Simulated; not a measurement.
# TaSeS: substituted relatives, part 2 of 2

The structure type of TaSeS is kept and its elements are changed: S → Cl, Ta → Hf. Wanted are volume, gap and formation energy of each.

DFT PBE, scalar-relativistic, plane waves, PAW. The steps go on from the part before.

## (5) Full relaxation (HfSeCl)

Contents of input.yaml:

```yaml
crystal:
  lattice:
    - [3.6087655803, 0.0, 0.0]
    - [-1.8043827902, 3.1252826688, 0.0]
    - [0.0, 0.0, 6.847143944]
  atoms:
    - { symbol: Hf, position: [0.0, 0.0, -0.0022190917] }
    - { symbol: Se, position: [0.6666666667, 0.3333333333, 0.7631597582] }
    - { symbol: Cl, position: [0.3333333333, 0.6666666667, 0.2390593335] }
basis:
  ecutwfc: 420
kpoints:
  mp_grid: { grid: [15, 15, 6] }
hamiltonian:
  xc: pbe
scf:
  occupations: { method: gaussian, width: 0.1 }
output:
  forces: true
  stress: true
  eigenvalues: true
relax:
  adjacent_minimum: "off"
  f_tol: 0.01
  max_steps: 60
  cell: { stress_tol: 0.1 }
```

Log:

```text
Warning: RAYON_NUM_THREADS=1 ignored (pool sized by the plan → 1); use --threads N
Engine: dft, aarch64-unknown-linux-gnu
Pseudopotentials: kind: paw
Pseudopotential: Hf, paw, valence charge 26, recommended cutoff 420 eV (normal), Hf.paw
Pseudopotential: Se, paw, valence charge 16, recommended cutoff 420 eV (normal), Se.paw
Pseudopotential: Cl, paw, valence charge 7, recommended cutoff 420 eV (normal), Cl.paw
Functional definition: PBE
  parameter kappa = 0.804
  parameter beta = 0.06672455060314922
  exchange = pbe_x(kappa = kappa, mu = beta*pi^2/3)
  correlation = pbe_c(beta = beta)
Crystal: 3 atoms, lattice volume = 77.225 Å³
Basis set: ecut = 420 eV, 1499 PW (Γ), exchange–correlation on 50×50×96 points (8 copies of the dense FFT grid, shifted against one another)
Bands: 30, of which v1, the nominal top of the filled ones, is band 25 counted from 1 (24 counted from 0)
Symmetry: 6 space group operations
Space group: P3m1 (ITA 156), of the structure as read, at distance tolerance 4.3e-5 Å
k-points: 146 of 1350 (time reversal used)
Non-local potential: Hf, projectors of the file, l = 0: 3, l = 1: 2, l = 2: 2, l = 3: 3
Non-local potential: Se, projectors of the file, l = 0: 2, l = 1: 2, l = 2: 3, l = 3: 1
Non-local potential: Cl, projectors of the file, l = 0: 2, l = 1: 2, l = 2: 2
PAW form: soft (Blöchl's): semilocal exchange-correlation on the pseudo side does not see the compensation charge
PAW one-centre angular grid: Hf, 590 points (default); XC on 64 Gauss nodes
PAW one-centre angular grid: Se, 590 points (default); XC on 64 Gauss nodes
PAW one-centre angular grid: Cl, 110 points (default); XC on 64 Gauss nodes
Initial density: superposition of atomic densities (neutral atoms: chi_scale 0, normalization atom), corrected by the library's trained network
Initial wavefunctions: pseudopotential atomic-orbital guess
Functional: x = pbe(κ = 0.804, μ = 0.2195149727645171), c = pbe(β = 0.06672455060314922)
SCF iter   1: F=—  HF=-22273.942614 eV  |F-HF|=—  |Δ(HF+E_count)|=         —  Δρ=2.20e-3  dr2=7.92e-3  ethr=1.77e-3  ⟨swp⟩=5.7  Hψ=16143  notcnv=0
preconditioner: auto → LDOS  [metal: Δε(μ)=0.029 eV  Ē_g=12.591 eV  σ=0.100 eV  W_gap=0.16  n_scr=22 (ndim 8)  ℏωp=23.5 eV  f_vac=0.194  D(μ)=1.34/eV (n_scr^D=2)  β→1.0]
SCF iter   2: F=—  HF=-22273.942158 eV  |F-HF|=—  |Δ(HF+E_count)|=   4.55e-4  Δρ=1.01e-3  dr2=9.68e-4  ethr=1.62e-5  ⟨swp⟩=2.0  Hψ=7814  notcnv=0
SCF iter   3: F=—  HF=-22273.941993 eV  |F-HF|=—  |Δ(HF+E_count)|=   1.65e-4  Δρ=3.14e-4  dr2=1.37e-4  ethr=1.97e-6  ⟨swp⟩=2.0  Hψ=6539  notcnv=0
SCF iter   4: F=—  HF=-22273.941967 eV  |F-HF|=—  |Δ(HF+E_count)|=   2.63e-5  Δρ=7.39e-5  dr2=6.82e-6  ethr=2.79e-7  ⟨swp⟩=2.2  Hψ=6649  notcnv=0
SCF iter   5: F=—  HF=-22273.941977 eV  |F-HF|=—  |Δ(HF+E_count)|=   1.06e-5  Δρ=2.19e-5  dr2=3.56e-7  ethr=1.39e-8  ⟨swp⟩=2.0  Hψ=6780  notcnv=0
SCF iter   6: F=-22273.941977 eV  HF=-22273.941977 eV  |F-HF|=2.05e-8  |Δ(HF+E_count)|=   5.48e-8  Δρ=7.88e-6  dr2=3.05e-8  ethr=2.04e-10  ⟨swp⟩=9.1  Hψ=21776  notcnv=0
SCF 1 converged in 6 iterations: F = -22273.941977 eV  dr2 = 3.05e-8
relax step   1: F+E_penalty+E_count = -22273.94197740 eV  Δ(F+E_penalty+E_count) = +0.000e0 eV  max|allowed force component| = 8.335e-2 eV/Å  Δτ_max = 0.0000 Å  P = -0.088 GPa  Ω = 77.225 Å³  (6 SCF iters, dr2 threshold 1.00e-7 eV, accepted)
Crystal: 3 atoms, lattice volume = 77.973 Å³
Initial density: handed on by an earlier stage of this run
Initial wavefunctions: those handed on with the density
iter 1 solved again at ethr=3.28e-5 eV; its pass at ethr=3.10e-3 eV (dr2=1.61e-2 eV) is discarded
SCF iter   1: F=—  HF=-22273.946202 eV  |F-HF|=—  |Δ(HF+E_count)|=         —  Δρ=2.82e-3  dr2=1.58e-2  ethr=3.28e-5  ⟨swp⟩=2.0  Hψ=16716  notcnv=0
preconditioner: auto → LDOS  [metal: Δε(μ)=0.029 eV  Ē_g=12.603 eV  σ=0.100 eV  W_gap=0.16  n_scr=22 (ndim 8)  ℏωp=23.4 eV  f_vac=0.206  D(μ)=1.29/eV (n_scr^D=2)  β→1.0]
SCF iter   2: F=—  HF=-22273.945090 eV  |F-HF|=—  |Δ(HF+E_count)|=   1.11e-3  Δρ=2.42e-3  dr2=1.11e-2  ethr=3.22e-5  ⟨swp⟩=2.0  Hψ=8614  notcnv=0
SCF iter   3: F=—  HF=-22273.942190 eV  |F-HF|=—  |Δ(HF+E_count)|=   2.90e-3  Δρ=2.52e-4  dr2=6.22e-5  ethr=2.27e-5  ⟨swp⟩=2.0  Hψ=5810  notcnv=0
SCF iter   4: F=—  HF=-22273.942197 eV  |F-HF|=—  |Δ(HF+E_count)|=   6.46e-6  Δρ=7.26e-5  dr2=5.85e-6  ethr=1.27e-7  ⟨swp⟩=2.0  Hψ=6647  notcnv=0
SCF iter   5: F=—  HF=-22273.942196 eV  |F-HF|=—  |Δ(HF+E_count)|=   4.59e-7  Δρ=2.84e-5  dr2=4.87e-7  ethr=1.19e-8  ⟨swp⟩=2.0  Hψ=7134  notcnv=0
SCF iter   6: F=-22273.942196 eV  HF=-22273.942196 eV  |F-HF|=1.11e-7  |Δ(HF+E_count)|=   1.11e-7  Δρ=1.14e-5  dr2=1.04e-7  ethr=6.12e-10  ⟨swp⟩=5.8  Hψ=19167  notcnv=0
SCF 2 converged in 6 iterations: F = -22273.942196 eV  dr2 = 1.04e-7
relax step   2: F+E_penalty+E_count = -22273.94219591 eV  Δ(F+E_penalty+E_count) = -2.185e-4 eV  max|allowed force component| = 8.581e-2 eV/Å  Δτ_max = 0.0290 Å  P = +0.231 GPa  Ω = 77.973 Å³  energy of the carried Pulay correction = -8.091e-5 eV  (6 SCF iters, dr2 threshold 3.00e-7 eV, accepted)
Crystal: 3 atoms, lattice volume = 77.879 Å³
iter 1 solved again at ethr=2.21e-6 eV; its pass at ethr=3.10e-3 eV (dr2=1.08e-3 eV) is discarded
SCF iter   1: F=—  HF=-22273.943294 eV  |F-HF|=—  |Δ(HF+E_count)|=         —  Δρ=7.47e-4  dr2=1.07e-3  ethr=2.21e-6  ⟨swp⟩=2.0  Hψ=17380  notcnv=0
preconditioner: auto → LDOS  [metal: Δε(μ)=0.031 eV  Ē_g=12.601 eV  σ=0.100 eV  W_gap=0.17  n_scr=22 (ndim 8)  ℏωp=23.4 eV  f_vac=0.204  D(μ)=1.30/eV (n_scr^D=2)  β→1.0]
SCF iter   2: F=—  HF=-22273.943232 eV  |F-HF|=—  |Δ(HF+E_count)|=   6.18e-5  Δρ=6.16e-4  dr2=7.56e-4  ethr=2.18e-6  ⟨swp⟩=2.0  Hψ=7824  notcnv=0
SCF iter   3: F=—  HF=-22273.943047 eV  |F-HF|=—  |Δ(HF+E_count)|=   1.85e-4  Δρ=6.47e-5  dr2=2.93e-6  ethr=1.54e-6  ⟨swp⟩=2.0  Hψ=5639  notcnv=0
SCF iter   4: F=—  HF=-22273.943042 eV  |F-HF|=—  |Δ(HF+E_count)|=   4.53e-6  Δρ=2.31e-5  dr2=5.09e-7  ethr=6.12e-10  ⟨swp⟩=7.0  Hψ=21926  notcnv=0
SCF iter   5: F=-22273.943042 eV  HF=-22273.943042 eV  |F-HF|=4.41e-8  |Δ(HF+E_count)|=   3.77e-7  Δρ=9.66e-6  dr2=5.04e-8  ethr=6.12e-10  ⟨swp⟩=5.9  Hψ=19321  notcnv=0
SCF 3 converged in 5 iterations: F = -22273.943042 eV  dr2 = 5.04e-8
relax step   3: F+E_penalty+E_count = -22273.94304171 eV  Δ(F+E_penalty+E_count) = -8.458e-4 eV  max|allowed force component| = 2.568e-2 eV/Å  Δτ_max = 0.0074 Å  P = +0.049 GPa  Ω = 77.879 Å³  energy of the carried Pulay correction = -7.074e-5 eV  (5 SCF iters, dr2 threshold 3.00e-7 eV, accepted)
Crystal: 3 atoms, lattice volume = 78.305 Å³
iter 1 solved again at ethr=4.89e-6 eV; its pass at ethr=3.10e-3 eV (dr2=2.40e-3 eV) is discarded
SCF iter   1: F=—  HF=-22273.943956 eV  |F-HF|=—  |Δ(HF+E_count)|=         —  Δρ=1.05e-3  dr2=2.40e-3  ethr=4.89e-6  ⟨swp⟩=2.2  Hψ=19531  notcnv=0
preconditioner: auto → LDOS  [metal: Δε(μ)=0.027 eV  Ē_g=12.594 eV  σ=0.100 eV  W_gap=0.15  n_scr=22 (ndim 8)  ℏωp=23.4 eV  f_vac=0.208  D(μ)=1.30/eV (n_scr^D=2)  β→1.0]
SCF iter   2: F=—  HF=-22273.943712 eV  |F-HF|=—  |Δ(HF+E_count)|=   2.44e-4  Δρ=8.41e-4  dr2=1.40e-3  ethr=4.89e-6  ⟨swp⟩=2.0  Hψ=7831  notcnv=0
SCF iter   3: F=—  HF=-22273.943358 eV  |F-HF|=—  |Δ(HF+E_count)|=   3.54e-4  Δρ=1.19e-4  dr2=1.65e-5  ethr=2.86e-6  ⟨swp⟩=2.0  Hψ=5586  notcnv=0
SCF iter   4: F=—  HF=-22273.943362 eV  |F-HF|=—  |Δ(HF+E_count)|=   3.57e-6  Δρ=3.88e-5  dr2=1.83e-6  ethr=3.36e-8  ⟨swp⟩=2.0  Hψ=6646  notcnv=0
SCF iter   5: F=—  HF=-22273.943361 eV  |F-HF|=—  |Δ(HF+E_count)|=   3.09e-7  Δρ=1.80e-5  dr2=1.58e-7  ethr=3.74e-9  ⟨swp⟩=2.0  Hψ=7988  notcnv=0
SCF iter   6: F=-22273.943361 eV  HF=-22273.943361 eV  |F-HF|=7.59e-9  |Δ(HF+E_count)|=   7.51e-8  Δρ=6.19e-6  dr2=2.78e-8  ethr=1.39e-10  ⟨swp⟩=5.1  Hψ=16925  notcnv=0
SCF 4 converged in 6 iterations: F = -22273.943361 eV  dr2 = 2.78e-8
relax step   4: F+E_penalty+E_count = -22273.94336122 eV  Δ(F+E_penalty+E_count) = -3.195e-4 eV  max|allowed force component| = 2.610e-2 eV/Å  Δτ_max = 0.0081 Å  P = +0.012 GPa  Ω = 78.305 Å³  energy of the carried Pulay correction = -1.166e-4 eV  (6 SCF iters, dr2 threshold 6.80e-8 eV, accepted)
Crystal: 3 atoms, lattice volume = 79.011 Å³
Basis set: ecut = 420 eV, 1535 PW (Γ), exchange–correlation on 50×50×96 points (8 copies of the dense FFT grid, shifted against one another)
iter 1 solved again at ethr=1.45e-5 eV; its pass at ethr=3.10e-3 eV (dr2=7.09e-3 eV) is discarded
SCF iter   1: F=—  HF=-22273.945481 eV  |F-HF|=—  |Δ(HF+E_count)|=         —  Δρ=1.88e-3  dr2=7.08e-3  ethr=1.45e-5  ⟨swp⟩=2.1  Hψ=19945  notcnv=0
preconditioner: auto → LDOS  [metal: Δε(μ)=0.022 eV  Ē_g=12.591 eV  σ=0.100 eV  W_gap=0.12  n_scr=22 (ndim 8)  ℏωp=23.3 eV  f_vac=0.214  D(μ)=1.31/eV (n_scr^D=2)  β→1.0]
SCF iter   2: F=—  HF=-22273.944778 eV  |F-HF|=—  |Δ(HF+E_count)|=   7.03e-4  Δρ=1.47e-3  dr2=4.27e-3  ethr=1.44e-5  ⟨swp⟩=2.0  Hψ=8472  notcnv=0
SCF iter   3: F=—  HF=-22273.943691 eV  |F-HF|=—  |Δ(HF+E_count)|=   1.09e-3  Δρ=2.01e-4  dr2=4.50e-5  ethr=8.72e-6  ⟨swp⟩=2.0  Hψ=5644  notcnv=0
SCF iter   4: F=—  HF=-22273.943686 eV  |F-HF|=—  |Δ(HF+E_count)|=   5.10e-6  Δρ=6.84e-5  dr2=5.83e-6  ethr=9.18e-8  ⟨swp⟩=2.0  Hψ=6646  notcnv=0
SCF iter   5: F=—  HF=-22273.943686 eV  |F-HF|=—  |Δ(HF+E_count)|=   3.96e-7  Δρ=3.37e-5  dr2=5.49e-7  ethr=1.19e-8  ⟨swp⟩=2.0  Hψ=7988  notcnv=0
SCF iter   6: F=—  HF=-22273.943685 eV  |F-HF|=—  |Δ(HF+E_count)|=   2.18e-7  Δρ=1.14e-5  dr2=9.38e-8  ethr=1.12e-9  ⟨swp⟩=2.0  Hψ=7960  notcnv=0
SCF iter   7: F=-22273.943685 eV  HF=-22273.943685 eV  |F-HF|=6.94e-9  |Δ(HF+E_count)|=   2.74e-8  Δρ=3.51e-6  dr2=8.92e-9  ethr=8.69e-11  ⟨swp⟩=4.0  Hψ=15728  notcnv=0
SCF 5 converged in 7 iterations: F = -22273.943685 eV  dr2 = 8.92e-9
relax step   5: F+E_penalty+E_count = -22273.94368549 eV  Δ(F+E_penalty+E_count) = -3.243e-4 eV  max|allowed force component| = 6.647e-3 eV/Å  Δτ_max = 0.0154 Å  P = +0.041 GPa  Ω = 79.011 Å³  energy of the carried Pulay correction = -1.918e-4 eV  (7 SCF iters, dr2 threshold 4.26e-8 eV, accepted)
Crystal: 3 atoms, lattice volume = 79.657 Å³
iter 1 solved again at ethr=1.22e-5 eV; its pass at ethr=3.10e-3 eV (dr2=5.99e-3 eV) is discarded
SCF iter   1: F=—  HF=-22273.945216 eV  |F-HF|=—  |Δ(HF+E_count)|=         —  Δρ=1.61e-3  dr2=5.97e-3  ethr=1.22e-5  ⟨swp⟩=2.0  Hψ=19937  notcnv=0
preconditioner: auto → LDOS  [metal: Δε(μ)=0.020 eV  Ē_g=12.588 eV  σ=0.100 eV  W_gap=0.11  n_scr=22 (ndim 8)  ℏωp=23.2 eV  f_vac=0.218  D(μ)=1.30/eV (n_scr^D=2)  β→1.0]
SCF iter   2: F=—  HF=-22273.944640 eV  |F-HF|=—  |Δ(HF+E_count)|=   5.76e-4  Δρ=1.32e-3  dr2=3.59e-3  ethr=1.22e-5  ⟨swp⟩=2.0  Hψ=8326  notcnv=0
SCF iter   3: F=—  HF=-22273.943738 eV  |F-HF|=—  |Δ(HF+E_count)|=   9.01e-4  Δρ=1.82e-4  dr2=3.82e-5  ethr=7.32e-6  ⟨swp⟩=2.0  Hψ=5613  notcnv=0
SCF iter   4: F=—  HF=-22273.943731 eV  |F-HF|=—  |Δ(HF+E_count)|=   7.64e-6  Δρ=6.10e-5  dr2=4.68e-6  ethr=7.80e-8  ⟨swp⟩=2.0  Hψ=6646  notcnv=0
SCF iter   5: F=—  HF=-22273.943734 eV  |F-HF|=—  |Δ(HF+E_count)|=   3.42e-6  Δρ=2.86e-5  dr2=3.99e-7  ethr=9.54e-9  ⟨swp⟩=2.0  Hψ=7988  notcnv=0
SCF iter   6: F=—  HF=-22273.943734 eV  |F-HF|=—  |Δ(HF+E_count)|=   1.59e-7  Δρ=9.82e-6  dr2=7.00e-8  ethr=8.13e-10  ⟨swp⟩=2.0  Hψ=7960  notcnv=0
SCF iter   7: F=—  HF=-22273.943734 eV  |F-HF|=—  |Δ(HF+E_count)|=   1.88e-8  Δρ=3.08e-6  dr2=6.93e-9  ethr=1.43e-10  ⟨swp⟩=2.0  Hψ=6929  notcnv=0
SCF iter   8: F=—  HF=-22273.943734 eV  |F-HF|=—  |Δ(HF+E_count)|=   6.92e-9  Δρ=6.55e-7  dr2=2.78e-10  ethr=1.41e-11  ⟨swp⟩=2.0  Hψ=7090  notcnv=0
SCF iter   9: F=-22273.943734 eV  HF=-22273.943734 eV  |F-HF|=3.64e-12  |Δ(HF+E_count)|=  1.75e-10  Δρ=1.92e-7  dr2=2.37e-11  ethr=1.00e-12  ⟨swp⟩=5.0  Hψ=17328  notcnv=0
SCF 6 converged in 9 iterations: F = -22273.943734 eV  dr2 = 2.37e-11
relax step   6: F+E_penalty+E_count = -22273.94373396 eV  Δ(F+E_penalty+E_count) = -4.847e-5 eV  max|allowed force component| = 5.176e-3 eV/Å  Δτ_max = 0.0126 Å  P = +0.020 GPa  Ω = 79.657 Å³  energy of the carried Pulay correction = -2.602e-4 eV  (9 SCF iters, accepted)
Initial wavefunctions: pseudopotential atomic-orbital guess (no wavefunctions were taken with the density)
iter 1 solved again at ethr=1.25e-7 eV; its pass at ethr=3.10e-3 eV (dr2=6.15e-5 eV) is discarded
SCF iter   1: F=—  HF=-22273.939357 eV  |F-HF|=—  |Δ(HF+E_count)|=         —  Δρ=4.22e-4  dr2=3.28e-6  ethr=1.25e-7  ⟨swp⟩=4.0  Hψ=29208  notcnv=0
preconditioner: auto → LDOS  [metal: Δε(μ)=0.022 eV  Ē_g=12.593 eV  σ=0.100 eV  W_gap=0.13  n_scr=22 (ndim 8)  ℏωp=23.2 eV  f_vac=0.218  D(μ)=1.30/eV (n_scr^D=2)  β→1.0]
SCF iter   2: F=—  HF=-22273.944022 eV  |F-HF|=—  |Δ(HF+E_count)|=   4.66e-3  Δρ=2.66e-5  dr2=4.93e-7  ethr=6.69e-9  ⟨swp⟩=3.0  Hψ=8877  notcnv=0
SCF iter   3: F=—  HF=-22273.944012 eV  |F-HF|=—  |Δ(HF+E_count)|=   1.05e-5  Δρ=2.48e-5  dr2=1.95e-7  ethr=1.01e-9  ⟨swp⟩=2.7  Hψ=8385  notcnv=0
SCF iter   4: F=—  HF=-22273.944021 eV  |F-HF|=—  |Δ(HF+E_count)|=   9.43e-6  Δρ=7.38e-6  dr2=1.88e-8  ethr=3.99e-10  ⟨swp⟩=2.0  Hψ=7964  notcnv=0
SCF iter   5: F=—  HF=-22273.944022 eV  |F-HF|=—  |Δ(HF+E_count)|=   9.55e-7  Δρ=1.73e-6  dr2=2.93e-9  ethr=3.84e-11  ⟨swp⟩=2.0  Hψ=7987  notcnv=0
SCF iter   6: F=-22273.944022 eV  HF=-22273.944022 eV  |F-HF|=1.20e-10  |Δ(HF+E_count)|=   3.37e-8  Δρ=1.86e-7  dr2=2.94e-11  ethr=1.00e-12  ⟨swp⟩=3.9  Hψ=21904  notcnv=0
SCF 7 converged in 6 iterations: F = -22273.944022 eV  dr2 = 2.94e-11
relax step   7: F+E_penalty+E_count = -22273.94402201 eV  Δ(F+E_penalty+E_count) = -2.880e-4 eV  max|allowed force component| = 4.908e-3 eV/Å  Δτ_max = 0.0000 Å  P = +0.020 GPa  Ω = 79.657 Å³  stress off target by 2.99e-2 GPa  SCF on the basis re-selected at this cell (its energy is not comparable with the rows above)  (6 SCF iters)
basis re-selected at this cell: Δ(F+E_penalty+E_count) = -2.880e-4 eV, ΔP = +0.001 GPa vs the last step (what re-selecting the basis moved, of the pressure what is left beyond the Pulay correction that the steps carried, after the strain that the cell walked since its last selection, with what the two solves' SCF thresholds leave and, on support functions, any second-order correction that the steps lacked; it is no measure of the basis error at this ecutwfc). This SCF's stress stands 2.99e-2 GPa from its target on what of the cell is left free (relax.cell.stress_tol is 1.00e-1 GPa) and its largest allowed force component is 4.91e-3 eV/Å (relax.f_tol is 1.00e-2 eV/Å): within both
SCF converged after 6 iterations
Free energy (F): -22273.944022 eV
Harris-Foulkes:  -22273.944022 eV  (|F-HF|=1.20e-10)
Internal energy: -22273.937532 eV  (E = F + TS)
E sigma→0 (E₀):  -22273.940777 eV
Entropy (-TS):   -0.006490 eV (-2.163 meV/atom)
Fermi energy:    9.824256 eV
--- Per-component energies (eV) ---
  E_band       = -622.945594
  E_kinetic    = 702.336951
  E_local      = -12187.434966  (includes V_loc(G=0)·N_el)
  E_nonlocal   = -1812.104979
  E_hartree    = 5755.700947
  E_xc         = -510.996491
  E_vxc        = -486.053572  (∫ρ·V_xc dr)
  E_paw        = -9496.530897  (= ΣΔE_a)
  E_vpaw       = 1648.909287  (= ΣTr[D̂ρ^β])
  E_aug_tail   = -0.000495  (compensation charges beyond the density's cutoff)
  E_ewald      = -4724.907603
  E_smearing   = -0.006490  (= −TS)
  E_closure    = 0.000000  (closes the sum)
  Σ components = -22273.944022   (vs F -22273.944022, Δ=0.00e0)
--- Forces (eV/Å), atoms counted from 1 ---
  atom   1  Hf     0.00000000    -0.00000000     0.00467278
  atom   2  Se     0.00000000    -0.00000000    -0.00490981
  atom   3  Cl     0.00000000    -0.00000000     0.00023283
  max |Σ_I F_I| component: 4.19e-6 eV/Å
--- Stress (GPa, compression-positive) ---
        0.015554      -0.000000       0.000000
       -0.000000       0.015554       0.000000
        0.000000       0.000000       0.029944
  P = ⅓ Tr σ = 0.0204 GPa (0.204 kbar)
--- Band table (eV; the first three rows and the last of 146) ---
  k-point 0: bands = ["-53.4469", "-38.0694", "-38.0694", "-38.0662", "-38.0541", "-38.0541", "-22.1364", "-22.0549", "-22.0549", "-8.1770", "-4.1682", "-3.4121", "-3.4121", "-3.4059", "-3.3908", "-3.3908", "-3.3883", "-3.3563", "2.6161", "4.3973", "4.3973", "6.2389", "7.8247", "7.8247", "10.1850", "10.4341", "10.4341", "11.6396", "13.1100", "13.1100"]
  k-point 1: bands = ["-53.4469", "-38.0694", "-38.0694", "-38.0662", "-38.0541", "-38.0541", "-22.1364", "-22.0549", "-22.0549", "-8.1759", "-4.1732", "-3.4121", "-3.4121", "-3.4059", "-3.3908", "-3.3908", "-3.3883", "-3.3577", "2.6788", "4.3980", "4.3980", "6.0778", "7.8208", "7.8208", "10.2486", "10.4323", "10.4323", "11.8525", "13.1287", "13.1287"]
  k-point 2: bands = ["-53.4469", "-38.0694", "-38.0694", "-38.0662", "-38.0541", "-38.0541", "-22.1364", "-22.0549", "-22.0549", "-8.1736", "-4.1833", "-3.4121", "-3.4121", "-3.4060", "-3.3908", "-3.3908", "-3.3883", "-3.3605", "2.8164", "4.3993", "4.3993", "5.7654", "7.8131", "7.8131", "10.3345", "10.4287", "10.4287", "12.3870", "13.1666", "13.1666"]
  k-point 145: bands = ["-53.4391", "-38.0696", "-38.0693", "-38.0655", "-38.0534", "-38.0534", "-22.1949", "-22.1924", "-22.0852", "-7.7183", "-3.5413", "-3.4146", "-3.4015", "-3.3984", "-3.3976", "-3.3905", "-3.3904", "-3.0402", "2.9672", "3.0465", "3.7178", "5.1557", "5.7624", "6.4278", "10.8436", "11.1874", "11.3881", "13.5999", "14.1610", "14.9071"]
--- Relaxed structure (6 steps of the walk, 6 accepted, 1 SCFs on fresh bases) ---
  F+E_penalty+E_count = -22273.94402201 eV   max|allowed force component| = 4.908e-3 eV/Å   (the final SCF, on the basis selected at the relaxed cell)
  cell:  # Å, volume = 79.6566 Å³
    - [3.6087485573012965, 2.886745660498658e-11, 4.769472888948925e-18]
    - [-1.804374278675648, 3.125267926478932, 3.079037219863038e-18]
    - [9.049428864482086e-18, 1.1970515541076011e-17, 7.06281932251323]
  atoms:
    - { symbol: Hf, position: [7.281896950843542e-20, 6.306307747224607e-20, -0.0017005606444749175] }
    - { symbol: Se, position: [0.6666666666666665, 0.3333333333333332, 0.7708354749645796] }
    - { symbol: Cl, position: [0.33333333333333326, 0.6666666666666664, 0.23086508567989536] }
```

Wall time 4.5 min (1 thread of an Arm CPU, shared host); peak memory 0.55 GiB.

The steps of the relaxation:

| step | energy from step 1 (eV/cell) | largest force component (eV/Å) | pressure (GPa) | volume (Å³) |
| --- | --- | --- | --- | --- |
| 1 | 0.0000 | 0.0834 | -0.09 | 77.22 |
| 2 | -0.0002 | 0.0858 | 0.23 | 77.97 |
| 3 | -0.0011 | 0.0257 | 0.05 | 77.88 |
| 4 | -0.0014 | 0.0261 | 0.01 | 78.31 |
| 5 | -0.0017 | 0.0066 | 0.04 | 79.01 |
| 6 | -0.0018 | 0.0052 | 0.02 | 79.66 |
| 7 | -0.0020 | 0.0049 | 0.02 | 79.66 |

Step 1 is the start. Step 7 repeats the geometry before it on a plane-wave basis chosen anew for that cell, so its energy need not be comparable with the rows above.

|  | before | after | change |
| --- | --- | --- | --- |
| a (Å) | 3.609 | 3.609 | 0.0 % |
| b (Å) | 3.609 | 3.609 | 0.0 % |
| c (Å) | 6.847 | 7.063 | +3.1 % |
| volume (Å³/atom) | 25.74 | 26.55 | +3.1 % |
| shortest distance (Å) | 2.631 | 2.631 | 0.0 % |
| space group (0.01 Å) | P3m1 | P3m1 | same |

The run keeps the 6 symmetry operations of the start, so it could not have lowered the symmetry.

## (6) Side by side

```
           swap  formula  volume (Å³/atom)  a (Å)  b (Å)  c (Å)  gap (eV)  space group  ΔH_f (eV/atom)
           none    TaSeS             23.12  3.437  3.437  6.778     metal   P3m1 (156)          -0.918
S → Cl, Ta → Hf   HfSeCl             26.55  3.609  3.609  7.063     metal   P3m1 (156)          -1.352
```

Lengths are those of the computed cell. ΔH_f is taken against the elements in their standard states, computed with the same functional; temperature and zero-point motion are left out.

## (7) What came out

The summary covers parts 1 to 2.

| quantity | value |
| --- | --- |
| S → Cl, Ta → Hf (HfSeCl) | 26.55 Å³/atom, gap none (metal), ΔH_f -1.35 eV/atom |

What this shows: The volume per atom moves by +14.9 % with S → Cl, Ta → Hf. Both are metals at this level. HfSeCl has the lowest formation energy in this structure (-1.35 eV/atom). A negative value alone does not show stability: other structures and competing compounds were not computed. Spin-orbit coupling is left out for Hf, Ta. The final runs have no spin polarisation, so no magnetic state was tried and one may lie lower. Layers here are held mostly by dispersion, which this level lacks, so their spacing and the stiffness across them are unreliable there.
